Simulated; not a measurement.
# Ta2N: random displacements

Aim: for Ta2N, compute energies and forces of randomly disturbed cells.

Program: an electronic-structure code. Level of theory: DFT PBEsol, scalar-relativistic, plane waves, PAW. These are calculated values, not measurements.

3 further runs of the same task are left out: 3 set aside as unsound or not needed.

### 1 The starting structure

Symmetry: P-3m1, No. 164, trigonal system. The conventional cell has a = 3.079 Å, b = 3.079 Å, c = 4.823 Å, α = 90.00°, β = 90.00°, γ = 120.00°. Around Ta (site symmetry 3m) lie 3 N at 2.16 Å. N (site symmetry -3m) has 6 Ta at 2.16 Å as nearest neighbours.

As a file:

```xyz
12
Lattice="-1.5393 -2.6662 -4.8233 -1.5393 -2.6662 4.8233 -3.0786 5.3323 0.0000" Properties=species:S:1:pos:R:3 pbc="T T T"
Ta   -4.6179    0.8887   -1.2239
Ta   -3.0786   -1.7774   -1.2239
Ta   -3.0786    3.5549   -1.2239
Ta   -1.5393    0.8887   -1.2239
Ta   -1.5393   -0.8887    1.2239
Ta   -3.0786    1.7774    1.2239
Ta   -3.0786   -3.5549    1.2239
Ta   -4.6179   -0.8887    1.2239
N    -3.0786    0.0000    0.0000
N    -1.5393   -2.6662    0.0000
N    -1.5393    2.6662    0.0000
N     0.0000    0.0000    0.0000
```

It goes back to an entry of the Materials Project, which need not be the stable form.

It is built from the cell relaxed beforehand with the same method (13.20 Å³/atom).

### 2 The reference: the undisturbed cell on the scan's mesh

File input.yaml:

```yaml
crystal:
  lattice:
    - [-1.5393076935, -2.6661591336, -4.823257178]
    - [-1.5393076935, -2.6661591336, 4.823257178]
    - [-3.0786153869, 5.3323182671, 0.0]
  atoms:
    - { symbol: Ta, position: [0.7935389426, 0.5397943907, 0.8333333333] }
    - { symbol: Ta, position: [0.7935389426, 0.5397943907, 0.3333333333] }
    - { symbol: Ta, position: [0.2935389426, 0.0397943907, 0.8333333333] }
    - { symbol: Ta, position: [0.2935389426, 0.0397943907, 0.3333333333] }
    - { symbol: Ta, position: [0.2064610574, 0.4602056093, 0.1666666667] }
    - { symbol: Ta, position: [0.2064610574, 0.4602056093, 0.6666666667] }
    - { symbol: Ta, position: [0.7064610574, 0.9602056093, 0.1666666667] }
    - { symbol: Ta, position: [0.7064610574, 0.9602056093, 0.6666666667] }
    - { symbol: "N", position: [0.5, 0.5, 0.5] }
    - { symbol: "N", position: [0.5, 0.5, 0.0] }
    - { symbol: "N", position: [0.0, 0.0, 0.5] }
    - { symbol: "N", position: [0.0, 0.0, 0.0] }
basis:
  ecutwfc: 420
kpoints:
  mp_grid: { grid: [10, 10, 10] }
hamiltonian:
  xc: pbesol
scf:
  occupations: { method: gaussian, width: 0.15 }
output:
  forces: true
  stress: true
  eigenvalues: true
  write_density: true
  write_potential: true
  elf: true
  volumetric_format: npy
```

On the command line:

```bash
dft run input.yaml --threads 2 --pin off --max-ram 5120MiB --backend cpu --events-out ev --progress --plain --runs-dir out
```

The program printed, shortened:

```text
Warning: RAYON_NUM_THREADS=2 ignored (pool sized by the plan → 2); use --threads N
[...]
Pseudopotentials: kind: paw
Pseudopotential: Ta, paw, valence charge 13, recommended cutoff 420 eV (normal), Ta.paw
Pseudopotential: N, paw, valence charge 5, recommended cutoff 420 eV (normal), N.paw
Functional definition: PBEsol
[...]
Crystal: 12 atoms, lattice volume = 158.359 Å³
Basis set: ecut = 420 eV, 3087 PW (Γ), exchange–correlation on 80×80×90 points (8 copies of the dense FFT grid, shifted against one another)
Bands: 75, of which v1, the nominal top of the filled ones, is band 62 counted from 1 (61 counted from 0)
Symmetry: 16 space group operations
Space group: P-3m1 (ITA 164), of the structure as read, at distance tolerance 5.4e-5 Å
k-points: 282 of 1000
[...]
SCF iter   1: F=—  HF=-79977.224500 eV  |F-HF|=—  |Δ(HF+E_count)|=         —  Δρ=1.03e-2  dr2=1.40e-1  ethr=1.77e-3  ⟨swp⟩=5.4  Hψ=80513  notcnv=0
[...]
SCF iter   7: F=-79977.188469 eV  HF=-79977.188469 eV  |F-HF|=2.14e-9  |Δ(HF+E_count)|=   3.43e-8  Δρ=1.50e-6  dr2=4.10e-9  ethr=8.06e-11  ⟨swp⟩=15.0  Hψ=141003  notcnv=0
[...]
SCF converged after 7 iterations
Free energy (F): -79977.188469 eV
[...]
E sigma→0 (E₀):  -79977.164516 eV
Entropy (-TS):   -0.047905 eV (-3.992 meV/atom)
Fermi energy:    20.085123 eV
[...]
--- Forces (eV/Å), atoms counted from 1 ---
  atom   1  Ta    -0.01471285     0.00849447     0.00399474
  atom   2  Ta    -0.01471285     0.00849447     0.00399474
  atom   3  Ta    -0.01471285     0.00849447     0.00399474
  atom   4  Ta    -0.01471285     0.00849447     0.00399474
  atom   5  Ta     0.01471285    -0.00849447    -0.00399474
  atom   6  Ta     0.01471285    -0.00849447    -0.00399474
  atom   7  Ta     0.01471285    -0.00849447    -0.00399474
  atom   8  Ta     0.01471285    -0.00849447    -0.00399474
[...]
--- Stress (GPa, compression-positive) ---
       -0.049123       0.006077      -0.009824
        0.006077      -0.042106       0.005672
       -0.009824       0.005672       0.068483
  P = ⅓ Tr σ = -0.0076 GPa (-0.076 kbar)
--- Band table (eV; the first three rows and the last of 282) ---
[...]
```

Wall time 57 s (2 threads of Intel Xeon 6975P-C (Granite Rapids), shared host); peak memory 2.1 GiB.

Density in a lattice plane of the grid's cell (edges 5.72 and 6.16 Å, at 0.000 of the third edge), which holds N.

Ten even steps from ' ' (0.24 e/Å³) to '@' (4.44 e/Å³):
```
##++::..  ..----::..                  ..==**
--::..  ::**%%%%**::                  ..::--
      ::**@@@@@@%%--                    ....
      --%%@@@@@@##::          ::====--..    
      --##@@@@##--..      ..--##@@@@##--    
      ..--====::          ::##@@@@@@%%--    
  ..                      --%%@@@@@@**::    
----::..                  ::**%%%%**--....::
##**==..                  ..::--::..  ..::++
####==..                              ..==##
##++::..  ..::--::..                  ..==**
--::....--**%%%%**::                  ..::--
      ::**@@@@@@%%--                      ..
      --%%@@@@@@##::          ::====--..    
      --##@@@@##--..      ..--##@@@@##--    
      ..--====::          ::##@@@@@@%%--    
  ....                    --%%@@@@@@**::    
----::..                  ::**%%%%**::  ..::
##**==..                  ..::----..  ..::++
####==..                              ..==##
```
Columns run along the first of these edges and rows up along the second, over one cell in 22 and 20 even steps from the bottom left corner. Atoms in the plane (fractional): N at (0.00, 0.50), N at (0.00, 0.00).

ELF in the same plane.

Ten even steps from ' ' (0.00) to '@' (0.79):
```
++%%@@++::==****++--::==++++==--::--**@@@@**
@@@@++::++%%@@%%%%**--==**##**==::::==##@@@@
##++::++%%##--++%%##--==**++--::::::::--++##
--::::##%%++::**%%**::====::--++##%%**--::--
::::::**%%%%%%%%##--::==::--##%%%%%%%%**::::
----::--**####**--::====::**%%**::++%%##::::
####++::::::::::--++**==--##%%++==##%%==::++
@@@@@@##==::::==**##**==--**%%%%%%%%++::++@@
++**@@@@**------==++++==::--++##**--::++@@%%
  ==@@@@==::::::::::--==--::::::::::==@@@@==
++%%@@++::--**##++--::==++++==------**@@@@**
@@@@++::++%%%%%%%%**--==**##**==::::==##@@@@
##++::==%%##==++%%##--==**++--::::::::::++##
--::::##%%++::**%%**::====::--**####**--::--
::::::**%%%%%%%%##--::==::--##%%%%%%%%**::::
----::--**%%##++--::====::**%%**::++%%##::::
####++--::::::::--++**==--##%%++--##%%++::++
@@@@@@##==::::==**##**==--**%%%%@@%%++::++@@
++**@@@@**--::--==++++==::--++****==::++@@%%
  ==@@@@++::..::::::--==--::::::..::++@@@@==
```
Columns run along the first of these edges and rows up along the second, over one cell in 22 and 20 even steps from the bottom left corner. Atoms in the plane (fractional): N at (0.00, 0.50), N at (0.00, 0.00).

Both are smooth fields of the valence electrons: close to the nuclei they are not physical.

Maxima of ELF outside the ion cores: 0.80 in the shell around N, 0.7 Å from N; 0.75 between the atoms, 1.8 Å from Ta.

The cell is repeated 4 times, 12 atoms in all. The reference gives a free energy of -79977.1885 eV, pressure -0.01 GPa, largest force 0.017 eV/Å and gap on the mesh none (metal).

### 3 The scan: random displacements

All atoms are moved at random with no net shift, in some cells together with a random strain.

### 4 At rms move = 0.039 Å

File input.yaml:

```yaml
crystal:
  lattice:
    - [-1.5023121035, -2.4698140901, -4.690861739]
    - [-1.3964481036, -2.8528461577, 4.8688052208]
    - [-3.1960577662, 5.4943050735, -0.2455149438]
  atoms:
    - { symbol: Ta, position: [0.7922030284, 0.546966922, 0.8416916053] }
    - { symbol: Ta, position: [0.7990225539, 0.5429265632, 0.3312601503] }
    - { symbol: Ta, position: [0.2905166185, 0.0325201746, 0.8303023036] }
    - { symbol: Ta, position: [0.290373125, 0.0368248644, 0.324320845] }
    - { symbol: Ta, position: [0.2079925332, 0.4575004007, 0.1652164632] }
    - { symbol: Ta, position: [0.2093300681, 0.4653281432, 0.6664873501] }
    - { symbol: Ta, position: [0.710817804, 0.9596330758, 0.1638430808] }
    - { symbol: Ta, position: [0.7056135287, 0.9519649075, 0.6658425617] }
    - { symbol: "N", position: [0.5012118951, 0.5026810442, 0.5077724094] }
    - { symbol: "N", position: [0.4951312942, 0.5003484037, 0.000875837] }
    - { symbol: "N", position: [0.0049567927, 0.0027002278, 0.5034369601] }
    - { symbol: "N", position: [-0.0071692417, 0.000605273, -0.0010495663] }
basis:
  ecutwfc: 420
kpoints:
  mp_grid: { grid: [10, 10, 10] }
hamiltonian:
  xc: pbesol
scf:
  occupations: { method: gaussian, width: 0.15 }
output:
  forces: true
  stress: true
  eigenvalues: true
```

On the command line:

```bash
dft run input.yaml --threads 2 --pin off --max-ram 5120MiB --backend cpu --events-out ev --progress --plain --runs-dir out
```

The program printed, shortened:

```text
Warning: RAYON_NUM_THREADS=2 ignored (pool sized by the plan → 2); use --threads N
[...]
Pseudopotentials: kind: paw
Pseudopotential: Ta, paw, valence charge 13, recommended cutoff 420 eV (normal), Ta.paw
Pseudopotential: N, paw, valence charge 5, recommended cutoff 420 eV (normal), N.paw
Functional definition: PBEsol
[...]
Crystal: 12 atoms, lattice volume = 157.176 Å³
Basis set: ecut = 420 eV, 3079 PW (Γ), exchange–correlation on 80×80×90 points (8 copies of the dense FFT grid, shifted against one another)
Bands: 75, of which v1, the nominal top of the filled ones, is band 62 counted from 1 (61 counted from 0)
Symmetry: 1 space group operations
Space group: P1 (ITA 1), of the structure as read, at distance tolerance 5.4e-5 Å
k-points: 504 of 1000 (time reversal used)
[...]
SCF converged after 8 iterations
Free energy (F): -79976.174663 eV
[...]
E sigma→0 (E₀):  -79976.148174 eV
Entropy (-TS):   -0.052977 eV (-4.415 meV/atom)
Fermi energy:    20.196126 eV
[...]
--- Forces (eV/Å), atoms counted from 1 ---
  atom   1  Ta     0.94497730    -0.61921337    -1.21685599
  atom   2  Ta     0.26000990     0.44925308     0.11549166
  atom   3  Ta    -0.32938493    -0.57148529     0.11314583
  atom   4  Ta    -0.72525676    -0.14052507    -0.04240083
  atom   5  Ta    -0.26103769     0.39552129     0.52171508
  atom   6  Ta     0.40460425     1.14961173     0.37250576
  atom   7  Ta    -0.50399648     1.27871799     1.02621591
  atom   8  Ta    -0.49189089    -0.32746162     0.90738000
[...]
--- Stress (GPa, compression-positive) ---
        3.272916       9.146675      -5.793659
        9.146675       5.503918      12.600892
       -5.793659      12.600893       7.988592
  P = ⅓ Tr σ = 5.5885 GPa (55.885 kbar)
--- Band table (eV; the first three rows and the last of 504) ---
[...]
```

Wall time 2.1 min (2 threads of Intel Xeon 6975P-C (Granite Rapids), shared host); peak memory 3.6 GiB.

### 5 Point rms move = 0.186 Å

File input.yaml:

```yaml
crystal:
  lattice:
    - [-1.5393076935, -2.6661591336, -4.823257178]
    - [-1.5393076935, -2.6661591336, 4.823257178]
    - [-3.0786153869, 5.3323182671, 0.0]
  atoms:
    - { symbol: Ta, position: [0.8278784219, 0.5840630947, 0.8657297402] }
    - { symbol: Ta, position: [0.7682932064, 0.5517632787, 0.3117529863] }
    - { symbol: Ta, position: [0.2914853569, 0.0328995977, 0.8444776636] }
    - { symbol: Ta, position: [0.3149573896, 0.081231229, 0.3133696814] }
    - { symbol: Ta, position: [0.1837159961, 0.4326156467, 0.1609982553] }
    - { symbol: Ta, position: [0.2380974215, 0.4725867111, 0.6724968526] }
    - { symbol: Ta, position: [0.7023943744, 0.9377763471, 0.1791431533] }
    - { symbol: Ta, position: [0.7134223709, 0.9816038897, 0.6909160798] }
    - { symbol: "N", position: [0.4813743004, 0.4792044078, 0.4809000034] }
    - { symbol: "N", position: [0.5058724056, 0.5204877333, -0.006634615] }
    - { symbol: "N", position: [-0.0159647048, -0.0598799702, 0.4792175565] }
    - { symbol: "N", position: [-0.0115265389, -0.0143519658, 0.0076326425] }
basis:
  ecutwfc: 420
kpoints:
  mp_grid: { grid: [10, 10, 10] }
hamiltonian:
  xc: pbesol
scf:
  occupations: { method: gaussian, width: 0.15 }
output:
  forces: true
  stress: true
  eigenvalues: true
```

On the command line:

```bash
dft run input.yaml --threads 2 --pin off --max-ram 5120MiB --backend cpu --events-out ev --progress --plain --runs-dir out
```

The program printed, shortened:

```text
Warning: RAYON_NUM_THREADS=2 ignored (pool sized by the plan → 2); use --threads N
[...]
Pseudopotentials: kind: paw
Pseudopotential: Ta, paw, valence charge 13, recommended cutoff 420 eV (normal), Ta.paw
Pseudopotential: N, paw, valence charge 5, recommended cutoff 420 eV (normal), N.paw
Functional definition: PBEsol
[...]
Crystal: 12 atoms, lattice volume = 158.359 Å³
Basis set: ecut = 420 eV, 3087 PW (Γ), exchange–correlation on 80×80×90 points (8 copies of the dense FFT grid, shifted against one another)
Bands: 75, of which v1, the nominal top of the filled ones, is band 62 counted from 1 (61 counted from 0)
Symmetry: 1 space group operations
Space group: P1 (ITA 1), of the structure as read, at distance tolerance 5.4e-5 Å
k-points: 504 of 1000 (time reversal used)
[...]
SCF converged after 8 iterations
Free energy (F): -79972.791456 eV
[...]
E sigma→0 (E₀):  -79972.764407 eV
Entropy (-TS):   -0.054098 eV (-4.508 meV/atom)
Fermi energy:    19.898124 eV
[...]
--- Forces (eV/Å), atoms counted from 1 ---
  atom   1  Ta     5.41949709     1.02025900    -3.10704016
  atom   2  Ta     1.57903788     2.73639449    -6.06459235
  atom   3  Ta     0.97325540    -2.80301196     0.15247465
  atom   4  Ta     0.63384345     5.71468366    -4.69209328
  atom   5  Ta    -0.40582866    -1.68899199     2.00922097
  atom   6  Ta     1.65369978     1.73321012     1.80500047
  atom   7  Ta    -2.06835161    -1.57975803     4.12617057
  atom   8  Ta     1.55174078    -0.97360568    -0.82175405
[...]
--- Stress (GPa, compression-positive) ---
       23.721196       4.511724      -6.101853
        4.511723      14.890648      -7.624321
       -6.101853      -7.624322      14.728820
  P = ⅓ Tr σ = 17.7802 GPa (177.802 kbar)
--- Band table (eV; the first three rows and the last of 504) ---
[...]
```

Run time: 2.1 min. Hardware: 2 threads of Intel Xeon 6975P-C (Granite Rapids), shared host; peak memory 3.6 GiB.

### 6 The scan collected

All points in order; energies are free energies above the reference cell:

```
rms move (Å)  ΔE (meV/atom)  largest force (eV/Å)  shortest distance (Å)  pressure (GPa)
       0.000            0.0                  0.02                   2.16             0.0
       0.039           84.5                  1.72                   2.03             5.6
       0.186          366.4                  7.42                   1.82            17.8
```

### 7 What came out

| quantity | value |
| --- | --- |
| costliest cell | 366.4 meV/atom at an rms move of 0.186 Å |

**Reading.** The cost runs from 84.5 to 366.4 meV/atom. Energy over the square of the rms move lies between 10.6 and 55.8 eV/Å² per atom; a harmonic solid under isotropic random moves would keep it roughly constant, while strain and close contacts change it. The runs treat Ta without spin-orbit coupling.
